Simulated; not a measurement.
**Sn⁺ in [Kr] 4d10 5s2 5p1: an all-electron calculation**

Aim: the levels, the sizes of the orbitals and the parts of the energy of the tin ion Sn+.

The numbers are computed with a radial shooting solver on a logarithmic mesh, Libxc functionals (scalar-relativistic Kohn-Sham, r2SCAN, spin-polarised, spherical densities, finite nucleus; open shells are filled with parallel spins first), except any that are marked as measured or tabulated.

**1. What is computed**

* element: tin (Z = 50)
* charge: +1
* electrons: 49
* configuration: [Kr] 4d10 5s2 5p1
* nuclear rms radius: 4.6519 fm

The outer shells:

Sn⁺
```
[Kr] core
4d [↑↓][↑↓][↑↓][↑↓][↑↓]
5s [↑↓]
5p [↑ ][  ][  ]
```

**2. Self-consistent calculation**

Input:

```text
Z 50
configuration [Kr] 4d10 5s2 5p1 6s0 4f0
relativity scalar-relativistic
functional r2scan,r2scan
spin polarised
nucleus finite rms 4.6519 fm
c 137.035999084
```

What does the calculation give?

As calculated:

```
                        quantity                   value
                    total energy     -6177.63776 hartree
exchange-correlation share of it                  2.67 %
                            −T/E                  1.0441
          highest occupied level       5p up, -10.752 eV
    most extended occupied level  5p up, <r> = 2.87 bohr
 radius at density 0.001 e/bohr³               4.21 bohr
    maxima of the radial density                       4
         ionisation energy, NIST        14.633 (exp.) eV
```

5 principal shells are occupied and 4 maxima appear in the radial density; where shells overlap, one shows as a shoulder or not at all. −T/E is 1.044: with relativity the kinetic term as defined here no longer equals −E. Minus the highest eigenvalue, 10.752 eV, is 73 % of the tabulated ionisation energy (14.633 eV); the potential of a semilocal functional falls off too fast, so its top eigenvalue is too shallow. Open shells are spherical and high-spin; term and fine-structure splittings are not resolved. Spin-orbit splitting is averaged out at the scalar-relativistic level.

**Sources of the measured values.**

NIST reports: ionisation energy of Sn⁺ 14.6331 eV.

Run time: the run behind this needed 0.16 s on one thread (processor not recorded).
